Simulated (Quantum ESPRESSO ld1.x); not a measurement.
# Excited configurations of Ho

Aim: excitation energies and quantum defects of the outer electron of Ho, by total-energy differences.

Program: Quantum ESPRESSO ld1.x 7.5. Level of theory: scalar-relativistic Kohn-Sham, LDA (Slater exchange, Perdew-Wang correlation), spin-polarised, spherical densities, point nucleus; open shells are filled with parallel spins first. These are calculated values, not measurements, unless marked.

### 1 What is computed

| Item | Value |
| --- | --- |
| element | holmium (Z = 67) |
| charge | 0 |
| electrons | 67 |
| configuration | [Xe] 4f11 6s2 |

Outer shells as boxes (Hund's rule):

Ho
```
[Xe] core
4f [↑↓][↑↓][↑↓][↑↓][↑ ][↑ ][↑ ]
6s [↑↓]
```

### 2 Ground configuration: [Xe] 4f11 6s2

ld1.in

```fortran
 &input
    zed=67.0,
    iswitch=1,
    rel=1,
    lsd=1,
    dft='PW',
    config='[Xe] 4f11 6s2',
    dx=0.01,
    rmax=200,
    verbosity='high',
    prefix='ld1',
    max_out_wfc=37,
    file_charge='ld1.rho',
 /
```

### 3 The ion: [Xe] 4f11 6s1

Edit ld1.in of step 2 so:

```diff
@@ -6,3 +6,3 @@
     dft='PW',
-    config='[Xe] 4f11 6s2',
+    config='[Xe] 4f11 6s1',
     dx=0.01,
```

### 4 Outer electron in 5d: [Xe] 4f11 6s1 5d1

Edit ld1.in of step 3 so:

```diff
@@ -6,3 +6,3 @@
     dft='PW',
-    config='[Xe] 4f11 6s1',
+    config='[Xe] 4f11 6s1 5d1',
     dx=0.01,
```

### 5 Outer electron in 5f: [Xe] 4f11 6s1 5f1

Edit ld1.in of step 4 so:

```diff
@@ -6,3 +6,3 @@
     dft='PW',
-    config='[Xe] 4f11 6s1 5d1',
+    config='[Xe] 4f11 6s1 5f1',
     dx=0.01,
```

### 6 Outer electron in 6p: [Xe] 4f11 6s1 6p1

Edit ld1.in of step 5 so:

```diff
@@ -6,3 +6,3 @@
     dft='PW',
-    config='[Xe] 4f11 6s1 5f1',
+    config='[Xe] 4f11 6s1 6p1',
     dx=0.01,
```

### 7 Outer electron in 6d: [Xe] 4f11 6s1 6d1

Edit ld1.in of step 6 so:

```diff
@@ -6,3 +6,3 @@
     dft='PW',
-    config='[Xe] 4f11 6s1 6p1',
+    config='[Xe] 4f11 6s1 6d1',
     dx=0.01,
```

### 8 Outer electron in 6f: [Xe] 4f11 6s1 6f1

Edit ld1.in of step 7 so:

```diff
@@ -6,3 +6,3 @@
     dft='PW',
-    config='[Xe] 4f11 6s1 6d1',
+    config='[Xe] 4f11 6s1 6f1',
     dx=0.01,
```

### 9 Outer electron in 7s: [Xe] 4f11 6s1 7s1

Edit ld1.in of step 8 so:

```diff
@@ -6,3 +6,3 @@
     dft='PW',
-    config='[Xe] 4f11 6s1 6f1',
+    config='[Xe] 4f11 6s1 7s1',
     dx=0.01,
```

### 10 Outer electron in 7p: [Xe] 4f11 6s1 7p1

Edit ld1.in of step 9 so:

```diff
@@ -6,3 +6,3 @@
     dft='PW',
-    config='[Xe] 4f11 6s1 7s1',
+    config='[Xe] 4f11 6s1 7p1',
     dx=0.01,
```

### 11 Outer electron in 7d: [Xe] 4f11 6s1 7d1

Edit ld1.in of step 10 so:

```diff
@@ -6,3 +6,3 @@
     dft='PW',
-    config='[Xe] 4f11 6s1 7p1',
+    config='[Xe] 4f11 6s1 7d1',
     dx=0.01,
```

### 12 Outer electron in 7f: [Xe] 4f11 6s1 7f1

Edit ld1.in of step 11 so:

```diff
@@ -6,3 +6,3 @@
     dft='PW',
-    config='[Xe] 4f11 6s1 7d1',
+    config='[Xe] 4f11 6s1 7f1',
     dx=0.01,
```

Q: Predict the outcome of this session. Wanted: for each run, outer orbital; excitation; binding; n*; quantum defect; <r>.

The runs gave:

| outer orbital | excitation (eV) | binding (eV) | n* | quantum defect | <r> (bohr) |
| --- | --- | --- | --- | --- | --- |
| 5d | 2.253 | 4.027 | 1.838 | 3.162 | 3.694 |
| 5f | 5.326 | 0.954 | 3.776 | 1.224 | 16.38 |
| 6p | 2.343 | 3.937 | 1.859 | 4.141 | 5.354 |
| 6d | 4.736 | 1.545 | 2.968 | 3.032 | 11.13 |
| 6f | 5.617 | 0.664 | 4.527 | 1.473 | 27.83 |
| 7s | 3.965 | 2.316 | 2.424 | 4.576 | 9.536 |
| 7p | 4.607 | 1.673 | 2.851 | 4.149 | 12.42 |
| 7d | 5.332 | 0.949 | 3.787 | 3.213 | 20.87 |
| 7f | 5.799 | 0.481 | 5.316 | 1.684 | 41.89 |

Binding is E(ion) − E, and n* = 1/√(2·binding) in atomic units. The Δ-SCF energy to the ion that was run is 6.281 eV (NIST's first ionisation energy, to the ion's ground state: 6.022 eV, measured). Mean quantum defects: d 3.14, f 1.46, p 4.14, s 4.58. They fall with l, since high-l orbitals stay out of the core. Self-interaction in the functional shifts them, so they are the method's values and not measured ones. Open shells are spherical and high-spin; term and fine-structure splittings are not resolved. Spin-orbit splitting is averaged out at the scalar-relativistic level.

**Sources of the measured values.**

NIST reports: ionisation energy of Ho 6.0215 eV.

Cost: 11 timed runs behind this took 0.73 to 0.94 s of wall time each (median 0.79 s), on one thread (processor not recorded).
